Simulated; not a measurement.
# Bi2Te3: relaxing cell and atoms, part 2 of 2

Aim: for Bi2Te3, 2 runs in a chain (relaxing cell and atoms).

DFT LDA, scalar-relativistic, plane waves, PAW.

**3. Cell and atoms relaxed at 12 GPa**

It takes the final geometry of step 2.

The input, input.yaml:

```yaml
crystal:
  lattice:
    - [2.0804672831, 1.2011583459, 9.5946069757]
    - [-2.0804672831, 1.2011583459, 9.5946069757]
    - [0.0, -2.4023166919, 9.5946069757]
  atoms:
    - { symbol: Bi, position: [0.4012138464, 0.4012138464, 0.4012138464] }
    - { symbol: Bi, position: [0.5987861536, 0.5987861536, 0.5987861536] }
    - { symbol: Te, position: [0.0, 0.0, 0.0] }
    - { symbol: Te, position: [0.204828542, 0.204828542, 0.204828542] }
    - { symbol: Te, position: [0.795171458, 0.795171458, 0.795171458] }
scf:
  occupations: { method: gaussian, width: 0.05 }
output:
  forces: true
  stress: true
  eigenvalues: true
hamiltonian:
  xc: lda
basis:
  ecutwfc: 420
kpoints:
  mp_grid: { grid: [8, 8, 8] }
relax:
  f_tol: 0.003
  max_steps: 60
  cell: { stress_tol: 0.03, p_target: 12 }
```

On the command line:

```bash
$ dft run input.yaml --threads 4 --pin off --max-ram 10240MiB --backend cpu --events-out ev --progress --plain --runs-dir out
```

What it wrote:

```text
Warning: RAYON_NUM_THREADS=4 ignored (pool sized by the plan → 4); use --threads N
basis.fft_grid_basis auto: the FFT boxes are laid along the combinations [[1, 0, -1], [0, 1, -1], [0, 0, 1]] of the cell's own vectors, 4.161, 4.161 and 9.891 Å long. The dense box has 30×30×72 points. Along the cell's own vectors, as sized, it would have 72×72×72, 5.76 times as many. Of the 12 symmetry operations that the crystal satisfies within crystal.symmetry.tolerance (time reversal apart; of a slab, those that keep its plane) the dense box along the cell's own vectors carries 12, and the one as laid loses 8 of those. basis.fft_grid_basis: typed keeps the cell's own vectors: state it where this run's energies or levels are differenced outside the engine with another run's, or held beside a run that keeps those vectors.
Engine: dft, x86_64-unknown-linux-gnu
Pseudopotentials: kind: paw
Pseudopotential: Bi, paw, valence charge 15, recommended cutoff 420 eV (normal), Bi.paw
Pseudopotential: Te, paw, valence charge 16, recommended cutoff 420 eV (normal), Te.paw
Functional definition: SPW92
  exchange = slater_x
  correlation = pw_c
Crystal: 5 atoms, lattice volume = 143.860 Å³
Basis set: ecut = 420 eV, 2787 PW (Γ), FFT grids on a1−a3, a2−a3, a3
Bands: 47, of which v1, the nominal top of the filled ones, is band 39 counted from 1 (38 counted from 0)
Symmetry: 12 space group operations
Space group: R-3m (ITA 166), of the structure as read, at distance tolerance 5.2e-5 Å
k-points: 65 of 512
Non-local potential: Bi, projectors of the file, l = 0: 2, l = 1: 2, l = 2: 2, l = 3: 2
Non-local potential: Te, projectors of the file, l = 0: 2, l = 1: 2, l = 2: 2, l = 3: 2
PAW form: soft (Blöchl's): semilocal exchange-correlation on the pseudo side does not see the compensation charge
PAW frozen core: Bi, regenerated for the run's functional, and the local potential with it (the file was generated under x = pbe(κ = 0.804, μ = 0.2195149727645171), c = pbe(β = 0.06672455060314922))
PAW frozen core: Te, regenerated for the run's functional, and the local potential with it (the file was generated under x = pbe(κ = 0.804, μ = 0.2195149727645171), c = pbe(β = 0.06672455060314922))
PAW one-centre angular grid: Bi, 590 points (default); XC on 64 Gauss nodes
PAW one-centre angular grid: Te, 590 points (default); XC on 64 Gauss nodes
Initial density: superposition of atomic densities (neutral atoms: chi_scale 0, normalization atom), corrected by the library's trained network
Initial wavefunctions: pseudopotential atomic-orbital guess
Functional: x = slater, c = lda
SCF iter   1: F=—  HF=-44653.977493 eV  |F-HF|=—  |Δ(HF+E_count)|=         —  Δρ=4.50e-3  dr2=1.54e-2  ethr=1.77e-3  ⟨swp⟩=9.1  Hψ=14018  notcnv=0  defer=11
preconditioner: auto → Resta (q_TF=auto, 2.464 Å⁻¹)  ε∞=4.3  [insulator: Δε(μ)=0.125 eV  Ē_g=9.081 eV  σ=0.050 eV  W_gap=0.91  n_scr=36 (ndim 8)  ℏωp=16.4 eV  f_vac=0.002  D(μ)=0.03/eV (n_scr^D=0)  ε∞_Penn≈4.3]
SCF iter   2: F=—  HF=-44653.971645 eV  |F-HF|=—  |Δ(HF+E_count)|=   5.85e-3  Δρ=2.45e-3  dr2=3.95e-3  ethr=1.98e-5  ⟨swp⟩=2.3  Hψ=5030  notcnv=0  defer=44
SCF iter   3: F=—  HF=-44653.970383 eV  |F-HF|=—  |Δ(HF+E_count)|=   1.26e-3  Δρ=3.31e-4  dr2=2.47e-4  ethr=5.06e-6  ⟨swp⟩=2.4  Hψ=4964  notcnv=0  defer=44
SCF iter   4: F=—  HF=-44653.970278 eV  |F-HF|=—  |Δ(HF+E_count)|=   1.05e-4  Δρ=1.15e-4  dr2=2.49e-5  ethr=3.17e-7  ⟨swp⟩=2.0  Hψ=5454  notcnv=0  defer=44
SCF iter   5: F=—  HF=-44653.970281 eV  |F-HF|=—  |Δ(HF+E_count)|=   3.30e-6  Δρ=2.19e-5  dr2=1.13e-6  ethr=3.19e-8  ⟨swp⟩=2.1  Hψ=3897  notcnv=0  defer=44
SCF iter   6: F=-44653.970281 eV  HF=-44653.970281 eV  |F-HF|=7.12e-8  |Δ(HF+E_count)|=   3.10e-7  Δρ=7.01e-6  dr2=6.41e-8  ethr=1.28e-10  ⟨swp⟩=10.0  Hψ=17281  notcnv=0
SCF 1 converged in 6 iterations: F = -44653.970281 eV  dr2 = 6.41e-8
relax step   1: F+E_penalty+E_count = -44653.97028083 eV  Δ(F+E_penalty+E_count) = +0.000e0 eV  max|allowed force component| = 4.827e-4 eV/Å  Δτ_max = 0.0000 Å  P = +7.993 GPa  Ω = 143.860 Å³  (6 SCF iters, dr2 threshold 1.00e-7 eV, accepted)
Crystal: 5 atoms, lattice volume = 126.535 Å³
Basis set: ecut = 420 eV, 2503 PW (Γ), FFT grids on a1−a3, a2−a3, a3
Initial density: handed on by an earlier stage of this run
Initial wavefunctions: those handed on with the density
iter 1 solved again at ethr=5.27e-5 eV; its pass at ethr=3.10e-3 eV (dr2=4.11e-2 eV) is discarded
SCF iter   1: F=—  HF=-44652.424140 eV  |F-HF|=—  |Δ(HF+E_count)|=         —  Δρ=3.71e-3  dr2=4.17e-2  ethr=5.27e-5  ⟨swp⟩=2.2  Hψ=17449  notcnv=0
preconditioner: auto → Kerker (q_TF=auto, 2.517 Å⁻¹)  [metal: Δε(μ)=0.026 eV  Ē_g=9.711 eV  σ=0.050 eV  W_gap=0.29  n_scr=36 (ndim 8)  ℏωp=17.5 eV  f_vac=0.000  D(μ)=0.96/eV (n_scr^D=2)]
SCF iter   2: F=—  HF=-44652.418345 eV  |F-HF|=—  |Δ(HF+E_count)|=   5.80e-3  Δρ=2.41e-3  dr2=1.82e-2  ethr=5.27e-5  ⟨swp⟩=1.2  Hψ=3068  notcnv=0
SCF iter   3: F=—  HF=-44652.414692 eV  |F-HF|=—  |Δ(HF+E_count)|=   3.65e-3  Δρ=5.12e-4  dr2=9.41e-4  ethr=2.34e-5  ⟨swp⟩=1.8  Hψ=3260  notcnv=0
SCF iter   4: F=—  HF=-44652.414592 eV  |F-HF|=—  |Δ(HF+E_count)|=   1.00e-4  Δρ=1.66e-4  dr2=6.98e-5  ethr=1.21e-6  ⟨swp⟩=2.0  Hψ=3748  notcnv=0
SCF iter   5: F=—  HF=-44652.414601 eV  |F-HF|=—  |Δ(HF+E_count)|=   8.96e-6  Δρ=4.81e-5  dr2=1.54e-5  ethr=8.95e-8  ⟨swp⟩=2.9  Hψ=5452  notcnv=0
SCF iter   6: F=—  HF=-44652.414599 eV  |F-HF|=—  |Δ(HF+E_count)|=   1.70e-6  Δρ=2.12e-5  dr2=1.94e-6  ethr=1.97e-8  ⟨swp⟩=1.4  Hψ=3389  notcnv=0
SCF iter   7: F=-44652.414598 eV  HF=-44652.414599 eV  |F-HF|=2.72e-7  |Δ(HF+E_count)|=   3.83e-7  Δρ=7.96e-6  dr2=3.50e-7  ethr=6.41e-10  ⟨swp⟩=7.4  Hψ=14076  notcnv=0
SCF 2 converged in 7 iterations: F = -44652.414598 eV  dr2 = 3.50e-7
relax step   2: F+E_penalty+E_count = -44652.41459847 eV  Δ(F+E_penalty+E_count) = +1.556e0 eV  max|allowed force component| = 5.287e-1 eV/Å  Δτ_max = 0.0266 Å  P = +22.684 GPa  Ω = 126.535 Å³  energy of the carried Pulay correction = +4.656e-3 eV  (7 SCF iters, dr2 threshold 5.00e-7 eV, rejected (line search))
Crystal: 5 atoms, lattice volume = 138.151 Å³
Basis set: ecut = 420 eV, 2691 PW (Γ), FFT grids on a1−a3, a2−a3, a3
iter 1 solved again at ethr=3.36e-5 eV; its pass at ethr=3.10e-3 eV (dr2=2.62e-2 eV) is discarded
SCF iter   1: F=—  HF=-44653.629313 eV  |F-HF|=—  |Δ(HF+E_count)|=         —  Δρ=2.63e-3  dr2=2.45e-2  ethr=3.36e-5  ⟨swp⟩=2.2  Hψ=17126  notcnv=0
preconditioner: auto → Resta (q_TF=auto, 2.480 Å⁻¹)  ε∞=4.3  [insulator: Δε(μ)=0.108 eV  Ē_g=9.243 eV  σ=0.050 eV  W_gap=0.87  n_scr=36 (ndim 8)  ℏωp=16.7 eV  f_vac=0.002  D(μ)=0.13/eV (n_scr^D=0)  ε∞_Penn≈4.3]
SCF iter   2: F=—  HF=-44653.625491 eV  |F-HF|=—  |Δ(HF+E_count)|=   3.82e-3  Δρ=1.57e-3  dr2=5.59e-3  ethr=3.14e-5  ⟨swp⟩=1.0  Hψ=3058  notcnv=0
SCF iter   3: F=—  HF=-44653.624224 eV  |F-HF|=—  |Δ(HF+E_count)|=   1.27e-3  Δρ=3.79e-4  dr2=3.09e-4  ethr=7.17e-6  ⟨swp⟩=1.9  Hψ=3338  notcnv=0
SCF iter   4: F=—  HF=-44653.624201 eV  |F-HF|=—  |Δ(HF+E_count)|=   2.32e-5  Δρ=7.52e-5  dr2=9.82e-6  ethr=3.96e-7  ⟨swp⟩=2.0  Hψ=3979  notcnv=0
SCF iter   5: F=—  HF=-44653.624204 eV  |F-HF|=—  |Δ(HF+E_count)|=   2.67e-6  Δρ=1.82e-5  dr2=5.66e-7  ethr=1.26e-8  ⟨swp⟩=2.0  Hψ=5591  notcnv=0
SCF iter   6: F=—  HF=-44653.624205 eV  |F-HF|=—  |Δ(HF+E_count)|=   1.22e-6  Δρ=3.96e-6  dr2=1.97e-8  ethr=7.25e-10  ⟨swp⟩=2.0  Hψ=5589  notcnv=0
SCF iter   7: F=—  HF=-44653.624205 eV  |F-HF|=—  |Δ(HF+E_count)|=   4.72e-9  Δρ=7.70e-7  dr2=1.04e-9  ethr=2.52e-11  ⟨swp⟩=2.0  Hψ=5590  notcnv=0
SCF iter   8: F=—  HF=-44653.624205 eV  |F-HF|=—  |Δ(HF+E_count)|=  2.11e-10  Δρ=1.78e-7  dr2=5.77e-11  ethr=1.34e-12  ⟨swp⟩=2.0  Hψ=4603  notcnv=0
SCF iter   9: F=-44653.624205 eV  HF=-44653.624205 eV  |F-HF|=7.28e-12  |Δ(HF+E_count)|=  1.46e-11  Δρ=4.61e-8  dr2=3.87e-12  ethr=1.00e-12  ⟨swp⟩=6.9  Hψ=14103  notcnv=0
SCF 3 converged in 9 iterations: F = -44653.624205 eV  dr2 = 3.87e-12
relax step   3: F+E_penalty+E_count = -44653.62420486 eV  Δ(F+E_penalty+E_count) = +3.461e-1 eV  max|allowed force component| = 2.355e-2 eV/Å  Δτ_max = 0.0203 Å  P = +11.571 GPa  Ω = 138.151 Å³  energy of the carried Pulay correction = +1.431e-3 eV  (9 SCF iters, accepted)
[... 13 lines left out ...]
relax step   4: F+E_penalty+E_count = -44653.57816993 eV  Δ(F+E_penalty+E_count) = +4.603e-2 eV  max|allowed force component| = 1.234e-2 eV/Å  Δτ_max = 0.0042 Å  P = +12.029 GPa  Ω = 137.521 Å³  energy of the carried Pulay correction = +1.596e-3 eV  (6 SCF iters, dr2 threshold 5.00e-7 eV, accepted)
[... 13 lines left out ...]
relax step   5: F+E_penalty+E_count = -44653.58048814 eV  Δ(F+E_penalty+E_count) = -2.318e-3 eV  max|allowed force component| = 3.345e-3 eV/Å  Δτ_max = 0.0014 Å  P = +11.998 GPa  Ω = 137.551 Å³  energy of the carried Pulay correction = +1.588e-3 eV  (6 SCF iters, dr2 threshold 9.52e-9 eV, accepted)
[... 12 lines left out ...]
relax step   6: F+E_penalty+E_count = -44653.58106174 eV  Δ(F+E_penalty+E_count) = -5.736e-4 eV  max|allowed force component| = 1.431e-3 eV/Å  Δτ_max = 0.0003 Å  P = +12.002 GPa  Ω = 137.559 Å³  energy of the carried Pulay correction = +1.586e-3 eV  (6 SCF iters, dr2 threshold 6.99e-10 eV, accepted)
Initial wavefunctions: pseudopotential atomic-orbital guess (no wavefunctions were taken with the density)
iter 1 solved again at ethr=1.75e-7 eV; its pass at ethr=3.10e-3 eV (dr2=1.36e-4 eV) is discarded
SCF iter   1: F=—  HF=-44653.579494 eV  |F-HF|=—  |Δ(HF+E_count)|=         —  Δρ=5.75e-5  dr2=7.83e-7  ethr=1.75e-7  ⟨swp⟩=4.2  Hψ=22621  notcnv=0
SCF iter   2: F=—  HF=-44653.579486 eV  |F-HF|=—  |Δ(HF+E_count)|=   7.53e-6  Δρ=2.88e-5  dr2=1.91e-7  ethr=1.00e-9  ⟨swp⟩=2.2  Hψ=5546  notcnv=0
SCF iter   3: F=—  HF=-44653.579486 eV  |F-HF|=—  |Δ(HF+E_count)|=   2.34e-9  Δρ=4.55e-6  dr2=8.07e-9  ethr=2.44e-10  ⟨swp⟩=2.1  Hψ=5059  notcnv=0
SCF iter   4: F=—  HF=-44653.579486 eV  |F-HF|=—  |Δ(HF+E_count)|=  7.06e-10  Δρ=1.79e-7  dr2=3.16e-11  ethr=1.03e-11  ⟨swp⟩=2.1  Hψ=4100  notcnv=0
iter 5 did not close the SCF: its close was put off for the readings that it lacked (scf_convergence_deferred on its scf_iter line)
SCF iter   5: F=-44653.579486 eV  HF=-44653.579486 eV  |F-HF|=1.46e-11  |Δ(HF+E_count)|=  2.91e-11  Δρ=6.96e-8  dr2=3.66e-12  ethr=1.00e-12  ⟨swp⟩=1.0  Hψ=3055  notcnv=0
iter 6 did not close the SCF: its close was put off for the readings that it lacked (scf_convergence_deferred on its scf_iter line)
SCF iter   6: F=-44653.579486 eV  HF=-44653.579486 eV  |F-HF|=7.28e-12  |Δ(HF+E_count)|=  1.46e-11  Δρ=1.61e-8  dr2=2.90e-13  ethr=1.00e-12  ⟨swp⟩=1.0  Hψ=3055  notcnv=0
iter 7 did not close the SCF: its close was put off for the readings that it lacked (scf_convergence_deferred on its scf_iter line)
SCF iter   7: F=-44653.579486 eV  HF=-44653.579486 eV  |F-HF|=7.28e-12  |Δ(HF+E_count)|=    0.00e0  Δρ=2.99e-9  dr2=1.93e-14  ethr=1.00e-12  ⟨swp⟩=1.0  Hψ=3055  notcnv=0
iter 8 did not close the SCF: its close was put off for the readings that it lacked (scf_convergence_deferred on its scf_iter line)
SCF iter   8: F=-44653.579486 eV  HF=-44653.579486 eV  |F-HF|=0.00e0  |Δ(HF+E_count)|=  7.28e-12  Δρ=8.80e-10  dr2=1.06e-15  ethr=1.00e-12  ⟨swp⟩=1.0  Hψ=3055  notcnv=0
SCF iter   9: F=-44653.579486 eV  HF=-44653.579486 eV  |F-HF|=1.46e-11  |Δ(HF+E_count)|=  7.28e-12  Δρ=4.65e-10  dr2=1.55e-16  ethr=1.00e-12  ⟨swp⟩=3.2  Hψ=10472  notcnv=0
SCF 7 converged in 9 iterations: F = -44653.579486 eV  dr2 = 1.55e-16
relax step   7: F+E_penalty+E_count = -44653.57948615 eV  Δ(F+E_penalty+E_count) = +1.576e-3 eV  max|allowed force component| = 1.470e-3 eV/Å  Δτ_max = 0.0000 Å  P = +12.001 GPa  Ω = 137.559 Å³  stress off target by 6.60e-3 GPa  SCF on the basis re-selected at this cell (its energy is not comparable with the rows above)  (9 SCF iters)
basis re-selected at this cell: Δ(F+E_penalty+E_count) = +1.576e-3 eV, ΔP = -0.001 GPa vs the last step (what re-selecting the basis moved, of the pressure what is left beyond the Pulay correction that the steps carried, after the strain that the cell walked since its last selection, with what the two solves' SCF thresholds leave and, on support functions, any second-order correction that the steps lacked; it is no measure of the basis error at this ecutwfc). This SCF's stress stands 6.60e-3 GPa from its target on what of the cell is left free (relax.cell.stress_tol is 3.00e-2 GPa) and its largest allowed force component is 1.47e-3 eV/Å (relax.f_tol is 3.00e-3 eV/Å): within both
SCF converged after 9 iterations
Free energy (F): -44653.579486 eV
Harris-Foulkes:  -44653.579486 eV  (|F-HF|=1.46e-11)
Internal energy: -44653.579310 eV  (E = F + TS)
E sigma→0 (E₀):  -44653.579398 eV
Entropy (-TS):   -0.000176 eV (-0.035 meV/atom)
Fermi energy:    12.690223 eV
--- Per-component energies (eV) ---
  E_band       = -772.833082
  E_kinetic    = 1166.137796
  E_local      = -5939.992948  (includes V_loc(G=0)·N_el)
  E_nonlocal   = 216.295472
  E_hartree    = 3062.233662
  E_xc         = -682.086119
  E_vxc        = -615.929283  (∫ρ·V_xc dr)
  E_paw        = -34234.635627  (= ΣΔE_a)
  E_vpaw       = -1723.809843  (= ΣTr[D̂ρ^β])
  E_aug_tail   = -0.001600  (compensation charges beyond the density's cutoff)
  E_ewald      = -8243.556161
  E_core_change = 2.026214  (= ΣΔE_core)
  E_smearing   = -0.000176  (= −TS)
  E_closure    = 0.000000  (closes the sum)
  Σ components = -44653.579486   (vs F -44653.579486, Δ=0.00e0)
--- Forces (eV/Å), atoms counted from 1 ---
  atom   1  Bi     0.00000000     0.00000000    -0.00146996
  atom   2  Bi    -0.00000000    -0.00000000     0.00146996
  atom   3  Te     0.00000000     0.00000000    -0.00000000
  atom   4  Te     0.00000000     0.00000000    -0.00112575
  atom   5  Te    -0.00000000    -0.00000000     0.00112575
  max |Σ_I F_I| component: 2.17e-19 eV/Å
--- Stress (GPa, compression-positive) ---
       11.998777       0.000000       0.000000
        0.000000      11.998777      -0.000000
        0.000000      -0.000000      12.006602
  P = ⅓ Tr σ = 12.0014 GPa (120.014 kbar)
--- Band table (eV; the first three rows and the last of 65) ---
  k-point 0: bands = ["-24.5765", "-24.5765", "-24.5641", "-24.5481", "-24.5432", "-24.5432", "-24.5233", "-24.5233", "-24.5225", "-24.5225", "-24.4204", "-24.4160", "-24.4160", "-24.3737", "-24.3737", "-10.7262", "-10.7262", "-10.7212", "-10.7212", "-10.7030", "-10.6997", "-10.6900", "-10.6900", "-10.6873", "-10.6873", "-2.4068", "-1.2185", "-0.4513", "3.3885", "3.6086", "9.9270", "10.1521", "10.3767", "10.3767", "10.5608", "10.5608", "11.6653", "11.6653", "12.9412", "12.9763", "12.9763", "13.1227", "14.9531", "14.9667", "14.9667", "16.8154", "17.1810"]
  k-point 1: bands = ["-24.5766", "-24.5756", "-24.5629", "-24.5487", "-24.5434", "-24.5424", "-24.5245", "-24.5237", "-24.5223", "-24.5220", "-24.4201", "-24.4162", "-24.4160", "-24.3737", "-24.3732", "-10.7307", "-10.7250", "-10.7238", "-10.7187", "-10.7004", "-10.6974", "-10.6910", "-10.6886", "-10.6882", "-10.6854", "-2.2314", "-1.0767", "-0.2840", "3.1899", "3.6557", "8.7388", "8.9673", "9.7529", "9.8951", "10.8140", "11.0456", "11.0721", "11.5636", "11.8652", "13.9795", "13.9951", "14.2969", "14.6445", "14.7802", "15.3846", "16.3330", "17.0238"]
  k-point 2: bands = ["-24.5768", "-24.5731", "-24.5601", "-24.5507", "-24.5438", "-24.5401", "-24.5270", "-24.5246", "-24.5223", "-24.5209", "-24.4195", "-24.4166", "-24.4161", "-24.3736", "-24.3720", "-10.7422", "-10.7351", "-10.7202", "-10.7143", "-10.6996", "-10.6952", "-10.6897", "-10.6850", "-10.6814", "-10.6792", "-1.7114", "-0.6807", "0.1960", "2.5797", "3.5183", "7.6505", "7.8623", "8.1852", "9.1471", "9.8095", "10.0584", "11.4006", "11.6163", "11.9590", "13.6269", "13.8890", "14.0789", "15.2614", "15.4688", "15.8687", "17.1595", "17.8702"]
  k-point 64: bands = ["-24.5765", "-24.5765", "-24.5641", "-24.5481", "-24.5432", "-24.5432", "-24.5233", "-24.5233", "-24.5225", "-24.5225", "-24.4204", "-24.4160", "-24.4160", "-24.3737", "-24.3737", "-10.7263", "-10.7263", "-10.7212", "-10.7212", "-10.7025", "-10.7001", "-10.6900", "-10.6900", "-10.6872", "-10.6872", "-2.0837", "-1.9800", "0.7154", "1.5206", "5.1746", "8.5689", "10.2720", "10.2720", "11.0014", "11.0014", "11.0913", "11.0913", "11.3280", "12.1614", "13.8441", "13.8441", "14.0224", "14.1625", "14.1625", "14.6124", "16.4116", "17.8561"]
--- Relaxed structure (6 steps of the walk, 5 accepted, 1 SCFs on fresh bases) ---
  F+E_penalty+E_count = -44653.57948615 eV   max|allowed force component| = 1.470e-3 eV/Å   (the final SCF, on the basis selected at the relaxed cell)
  cell:  # Å, volume = 137.5589 Å³
    - [2.0373149109868947, 1.1762443122657027, 9.567128195401354]
    - [-2.0373149109868947, 1.1762443122657027, 9.567128195401354]
    - [2.3253594221794784e-34, -2.3524886245812624, 9.567128195395224]
  atoms:
    - { symbol: Bi, position: [0.40127280567540785, 0.40127280567540785, 0.4012728056754079] }
    - { symbol: Bi, position: [0.5987271943245922, 0.5987271943245922, 0.5987271943245923] }
    - { symbol: Te, position: [1.8080193179521848e-20, 1.8080193179522092e-20, 1.808019317809485e-20] }
    - { symbol: Te, position: [0.20393561017133133, 0.20393561017133133, 0.20393561017133136] }
    - { symbol: Te, position: [0.7960643898286688, 0.7960643898286688, 0.7960643898286688] }
```

It took 35 s on 4 threads of Intel Xeon 6975P-C (Granite Rapids), shared host; peak memory 0.74 GiB.

Step by step:

```
step  E - E(step 1) (eV/cell)  largest force component (eV/Å)  pressure (GPa)  volume (Å³)
   1                   0.0000                          0.0005            7.99       143.86
   2                   1.5557                          0.5287           22.68       126.53
   3                   0.3461                          0.0236           11.57       138.15
   4                   0.3921                          0.0123           12.03       137.52
   5                   0.3898                          0.0033           12.00       137.55
   6                   0.3892                          0.0014           12.00       137.56
   7                   0.3908                          0.0015           12.00       137.56
```

Step 1 is the start. Step 7 repeats the geometry before it on a plane-wave basis chosen anew for that cell, so its energy need not be comparable with the rows above. Step 2 was tried and not accepted.

Lengths and angles in the start's conventional setting:

«Before» is this run's own start.

|  | before | after | change |
| --- | --- | --- | --- |
| a (Å) | 4.161 | 4.075 | -2.1 % |
| b (Å) | 4.161 | 4.075 | -2.1 % |
| c (Å) | 28.784 | 28.701 | -0.3 % |
| volume (Å³/atom) | 28.77 | 27.51 | -4.4 % |
| shortest distance (Å) | 2.969 | 2.940 | -1.0 % |
| space group (0.01 Å) | R-3m | R-3m | same |

Forces and stress were held to the start's 12 operations: a distortion of lower symmetry was not tested.

**4. The runs side by side**

The summary covers parts 1 to 2.

| step | volume (Å³/atom) | pressure (GPa) | energy above the lowest (meV/atom) | gap on the mesh (eV) | time |
| --- | --- | --- | --- | --- | --- |
| 2 | 28.77 | 8.0 | 0.0 | 0.12 | 27 s |
| 3 | 27.51 | 12.0 | 78.2 | 0.00 | 35 s |

**Reading.** These runs have no spin-orbit coupling; with Bi, Te it would split and shift bands.
